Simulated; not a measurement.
**SbH₄ (quartet): one geometry, many settings**

Aim: run SbH₄ (quartet) at one geometry under a spread of methods and options, and see what each costs and gives.

Method: the settings change from run to run; program: unnamed code, Gaussian basis.

24 further runs of the same task are left out: 9 that didn't finish, 15 set aside as unsound or not needed.

## (1) The system

The geometry is a PBE0/def2-TZVPD stationary point (not a proven minimum) of the parent state, kept for this charge and spin. No spin-orbit coupling is included. Elements past krypton take def2 core potentials.

5 atoms, charge 0, spin multiplicity 4.

Atoms are counted from 1 here; the program's logs count them from 0.

Bond lengths: Sb1–H2 1.873 Å, Sb1–H3 1.873 Å, Sb1–H4 1.873 Å, Sb1–H5 1.873 Å. Angles: H2–Sb1–H3 93.2°, H2–Sb1–H4 93.2°, H2–Sb1–H5 152.7°, H3–Sb1–H4 152.7°, H3–Sb1–H5 93.2°, H4–Sb1–H5 93.2°.

Coordinates:

```
atom    x (Å)    y (Å)    z (Å)
 Sb1   0.0000   0.0000   0.0000
  H2   0.3559   1.2939   1.3069
  H3  -0.5350  -1.2776   1.2611
  H4  -0.3466   1.2804  -1.3226
  H5   0.5257  -1.2967  -1.2454
```

## (2) CCSD on UHF/def2-SVPD

in.yaml reads:

```yaml
crystal:
  periodic: [false, false, false]
  atoms:
    - {symbol: Sb, position_ang: [0.000000, 0.000000, 0.000000]}
    - {symbol: H, position_ang: [0.355943, 1.293855, 1.306929]}
    - {symbol: H, position_ang: [-0.534985, -1.277587, 1.261103]}
    - {symbol: H, position_ang: [-0.346643, 1.280398, -1.322588]}
    - {symbol: H, position_ang: [0.525685, -1.296666, -1.245444]}
basis:
  gaussian: {orbitals: def2-SVPD}
magnetization: {spin_polarized: true, initial_magnetization: 3}
correlation: {method: ccsd, electrons: outside_noble_gas}
scf: {lower_state_search: off}
output: {forces: true}
```

Started as:

```
dft run in.yaml --threads 1 --pin off --events-out ev --progress --plain --max-ram 2393MiB
```

The program printed, shortened:

```text
Functional definition: HF
  name "HF"
  cite "Fock, Z. Phys. 61, 126 (1930) doi:10.1007/BF01340294"
  parent pbe
[...]
731 factors; integrals over basis functions are off by at most 3.5e-4 eV
[...]
mean field -6566.57806895 eV, -241.3172930473 hartree, gradient 2.9e-6 eV, S^2 3.913437; 0 other end points of the search recorded, 0 dependent functions left out
9 core orbitals not correlated: weight in the atoms' cores, before any rotation towards them, 0.999 or more for the frozen orbitals, at most 0.000 for the correlated occupied ones
reference -6566.57806895 eV, -241.3172930473 hartree; 6, 3 occupied and 49, 52 virtual orbitals, 731 factors
second order -3.00960175 eV of doubles, -0.00000000 eV of singles
cycle   1  -3.59610539 eV  change   -5.9e-1 eV  update   8.6e-2
[...]
cycle  13  -4.06072381 eV  change    9.5e-7 eV  update   2.9e-7
[...]
Total energy: -6570.63879275 eV, -241.4665218947 hartree
Atom 0 at     0.000000     0.000000     0.000000 Å, force     0.000000    -0.000000     0.000000 eV/Å
Atom 1 at     0.355943     1.293855     1.306929 Å, force    -0.667038     0.515103     0.461353 eV/Å
Atom 2 at    -0.534985    -1.277587     1.261103 Å, force     0.596115    -0.508659     0.555905 eV/Å
Atom 3 at    -0.346643     1.280398    -1.322588 Å, force     0.670722     0.504619    -0.467556 eV/Å
Atom 4 at     0.525685    -1.296666    -1.245444 Å, force    -0.599799    -0.511063    -0.549702 eV/Å
Dipole moment:    -0.000000    -0.000000    -0.000000 e Å
Checks for a lower state left out: starts, cluster_reference, orbital_swaps, neighbouring_geometries, increment
```

Wall time 7 s (1 thread of Arm Neoverse V1, shared host); peak memory 0.25 GiB.

From the report: ⟨S²⟩ of the determinant 3.913 (pure quartet: 3.75); correlation -4.0607 eV; T1 0.035; largest double amplitude 0.07.

## (3) CCSDT on ROHF/def2-SVP

Changes to in.yaml since step 2:

```diff
@@ -9,6 +9,6 @@
 basis:
-  gaussian: {orbitals: def2-SVPD}
-magnetization: {spin_polarized: true, initial_magnetization: 3}
-correlation: {method: ccsd, electrons: outside_noble_gas}
+  gaussian: {orbitals: def2-SVP}
+magnetization: {spin_polarized: false, initial_magnetization: 3}
+correlation: {method: ccsdt, electrons: outside_noble_gas}
+accuracy: high
 scf: {lower_state_search: off}
-output: {forces: true}
```

Same command.

The program printed, shortened:

```text
Functional definition: HF
  name "HF"
  cite "Fock, Z. Phys. 61, 126 (1930) doi:10.1007/BF01340294"
  parent pbe
[...]
1107 factors; integrals over basis functions are off by at most 2.4e-9 eV
[...]
mean field -6565.70490033 eV, -241.2852046925 hartree, gradient 2.3e-8 eV, S^2 3.750000; 0 other end points of the search recorded, 0 dependent functions left out
9 core orbitals not correlated: weight in the atoms' cores, before any rotation towards them, 0.999 or more for the frozen orbitals, at most 0.000 for the correlated occupied ones
reference -6565.70490033 eV, -241.2852046925 hartree; 6, 3 occupied and 31, 34 virtual orbitals, 1107 factors
second order -3.41674019 eV of doubles, -0.34733838 eV of singles
cycle   1  -4.30641076 eV  change   -5.3e-1 eV  update   8.1e-2
[...]
cycle  24  -4.76673874 eV  change   8.1e-10 eV  update  8.5e-10
Total energy: -6570.47163907 eV, -241.4603791101 hartree
Checks for a lower state left out: stability, starts, cluster_reference, orbital_swaps, neighbouring_geometries, increment
```

Wall time 11 s (1 thread of Arm Neoverse V1, shared host).

From the report: correlation -4.7667 eV; T1 0.033; largest double amplitude 0.12.

## (4) CCSDT/def2-SVP

Changes to in.yaml since step 3:

```diff
@@ -11,4 +11,4 @@
 magnetization: {spin_polarized: false, initial_magnetization: 3}
+hamiltonian: {xc: {name: PBE}}
 correlation: {method: ccsdt, electrons: outside_noble_gas}
-accuracy: high
 scf: {lower_state_search: off}
```

The command is unchanged.

The program printed, shortened:

```text
Functional definition: PBE
  name "PBE"
  cite "Perdew, Burke & Ernzerhof, Phys. Rev. Lett. 77, 3865 (1996) doi:10.1103/PhysRevLett.77.3865"
  parent pbe
[...]
977 factors; integrals over basis functions are off by at most 1.9e-7 eV
[...]
mean field -6595.20621060 eV, -242.3693578483 hartree, gradient 5.7e-7 eV, S^2 3.750000; 0 other end points of the search recorded, 0 dependent functions left out
9 core orbitals not correlated: weight in the atoms' cores, before any rotation towards them, 0.999 or more for the frozen orbitals, at most 0.000 for the correlated occupied ones
reference -6565.36051051 eV, -241.2725486001 hartree; 6, 3 occupied and 31, 34 virtual orbitals, 977 factors
second order -3.56854823 eV of doubles, -0.57603345 eV of singles
cycle   1  -4.55665203 eV  change   -4.0e-1 eV  update   7.6e-2
[...]
cycle  15  -4.98907199 eV  change    4.7e-7 eV  update   4.0e-7
Total energy: -6570.34958250 eV, -241.4558936140 hartree
Checks for a lower state left out: stability, starts, cluster_reference, orbital_swaps, neighbouring_geometries, increment
```

Run time: 6.5 s. Hardware: 1 thread of Arm Neoverse V1, shared host.

From the report: correlation -4.9891 eV; T1 0.035; largest double amplitude 0.12. The orbitals are Kohn-Sham ones, so correlation energy and T1 don't compare with those on Hartree-Fock orbitals.

## (5) CCSD(T)/def2-mTZVP

Changes to in.yaml since step 4:

```diff
@@ -9,6 +9,7 @@
 basis:
-  gaussian: {orbitals: def2-SVP}
-magnetization: {spin_polarized: false, initial_magnetization: 3}
-hamiltonian: {xc: {name: PBE}}
-correlation: {method: ccsdt, electrons: outside_noble_gas}
-scf: {lower_state_search: off}
+  gaussian: {orbitals: def2-mTZVP}
+magnetization: {spin_polarized: true, initial_magnetization: 3}
+hamiltonian: {xc: {name: PBE0}}
+correlation: {method: ccsd_t, electrons: all}
+scf: {omitted_lower_state_checks: [cluster_reference]}
+output: {forces: true}
```

The command is unchanged.

The program printed, shortened:

```text
Functional definition: PBE0
  name "PBE0"
  cite "Adamo & Barone, J. Chem. Phys. 110, 6158 (1999) doi:10.1063/1.478522"
  cite "Perdew, Burke & Ernzerhof, Phys. Rev. Lett. 77, 3865 (1996) doi:10.1103/PhysRevLett.77.3865"
  parent pbe
[...]
560 factors; integrals over basis functions are off by at most 2.0e-4 eV
[...]
mean field -6595.58788927 eV, -242.3833842805 hartree, gradient 1.1e-6 eV, S^2 3.786025; 0 other end points of the search recorded, 0 dependent functions left out
reference -6566.06643155 eV, -241.2984907198 hartree; 15, 12 occupied and 33, 36 virtual orbitals, 560 factors
second order -5.37977460 eV of doubles, -0.28140095 eV of singles
cycle   1  -5.85199425 eV  change   -1.9e-1 eV  update   7.5e-2
[...]
cycle  12  -6.19732428 eV  change    1.3e-7 eV  update   5.6e-7
perturbative correction -0.21685136 eV, -0.0079691405 hartree
[...]
Total energy: -6572.48060719 eV, -241.5342073269 hartree
Atom 0 at     0.000000     0.000000     0.000000 Å, force     0.000000     0.000000    -0.000000 eV/Å
Atom 1 at     0.355943     1.293855     1.306929 Å, force    -0.578881     0.690446     0.641378 eV/Å
Atom 2 at    -0.534985    -1.277587     1.261103 Å, force     0.483677    -0.681795     0.724152 eV/Å
Atom 3 at    -0.346643     1.280398    -1.322588 Å, force     0.583826     0.678392    -0.649704 eV/Å
Atom 4 at     0.525685    -1.296666    -1.245444 Å, force    -0.488622    -0.687042    -0.715825 eV/Å
Dipole moment:    -0.000000     0.000000     0.000000 e Å
Checks for a lower state left out: cluster_reference
```

Run time: 25 s. Hardware: 1 thread of Arm Neoverse V1, shared host; peak memory 0.27 GiB.

From the report: ⟨S²⟩ of the determinant 3.786 (pure quartet: 3.75); correlation -6.4142 eV; T1 0.008; largest double amplitude 0.09. The orbitals are Kohn-Sham ones, so correlation energy and T1 don't compare with those on Hartree-Fock orbitals.

## (6) CCSDT on UHF/def2-mTZVP

Changes to in.yaml since step 5:

```diff
@@ -11,5 +11,4 @@
 magnetization: {spin_polarized: true, initial_magnetization: 3}
-hamiltonian: {xc: {name: PBE0}}
-correlation: {method: ccsd_t, electrons: all}
-scf: {omitted_lower_state_checks: [cluster_reference]}
+correlation: {method: ccsdt, electrons: outside_noble_gas}
+scf: {lower_state_search: off}
 output: {forces: true}
```

Launched as before.

The program printed, shortened:

```text
Functional definition: HF
  name "HF"
  cite "Fock, Z. Phys. 61, 126 (1930) doi:10.1007/BF01340294"
  parent pbe
[...]
1003 factors; integrals over basis functions are off by at most 2.2e-7 eV
[...]
mean field -6566.52061314 eV, -241.3151815855 hartree, gradient 2.1e-6 eV, S^2 3.922714; 0 other end points of the search recorded, 0 dependent functions left out
9 core orbitals not correlated: weight in the atoms' cores, before any rotation towards them, 0.999 or more for the frozen orbitals, at most 0.000 for the correlated occupied ones
reference -6566.52061314 eV, -241.3151815855 hartree; 6, 3 occupied and 33, 36 virtual orbitals, 1003 factors
second order -2.41469216 eV of doubles, -0.00000000 eV of singles
cycle   1  -2.94458339 eV  change   -5.3e-1 eV  update   8.9e-2
[...]
cycle  15  -3.60317894 eV  change    1.5e-7 eV  update   4.7e-7
[...]
Total energy: -6570.12379208 eV, -241.4475959692 hartree
Atom 0 at     0.000000     0.000000     0.000000 Å, force     0.000000     0.000000    -0.000000 eV/Å
Atom 1 at     0.355943     1.293855     1.306929 Å, force    -0.575770     0.708516     0.659495 eV/Å
Atom 2 at    -0.534985    -1.277587     1.261103 Å, force     0.478066    -0.699639     0.741889 eV/Å
Atom 3 at    -0.346643     1.280398    -1.322588 Å, force     0.580845     0.696263    -0.668041 eV/Å
Atom 4 at     0.525685    -1.296666    -1.245444 Å, force    -0.483141    -0.705140    -0.733344 eV/Å
Dipole moment:     0.000000    -0.000000     0.000000 e Å
Checks for a lower state left out: starts, cluster_reference, orbital_swaps, neighbouring_geometries, increment
```

It took 75 s on 1 thread of Arm Neoverse V1, shared host; peak memory 0.85 GiB.

From the report: ⟨S²⟩ of the determinant 3.923 (pure quartet: 3.75); correlation -3.6032 eV; T1 0.035; largest double amplitude 0.09.

## (7) The runs in one table

Where basis and cores are those of an earlier UCCSDT(Q)/def2-SVPD run (-6570.8424 eV), and the state is the same kind, the miss against it is given.

```
                                level         correlated  functions  energy (eV)  from UCCSDT(Q) (meV)   time
                CCSD on UHF/def2-SVPD  outside noble gas         64   -6570.6388                 203.6    7 s
               CCSDT on ROHF/def2-SVP  outside noble gas         46   -6570.4716                         11 s
     CCSDT/def2-SVP (on PBE orbitals)  outside noble gas         46   -6570.3496                        6.5 s
CCSD(T)/def2-mTZVP (on PBE0 orbitals)                all         48   -6572.4806                         25 s
              CCSDT on UHF/def2-mTZVP  outside noble gas         48   -6570.1238                         75 s
```

## (8) Results

| quantity | value |
| --- | --- |
| runs | 5 |
| quickest | CCSDT/def2-SVP (on PBE orbitals), 6.5 s |
| slowest | CCSDT on UHF/def2-mTZVP, 75 s |

Total energies in different bases, with other cores or another treatment of relativity can't be set against each other. CCSDT on UHF/def2-mTZVP took 11 times as long as CCSDT/def2-SVP (on PBE orbitals); the jobs differ in more than the method.
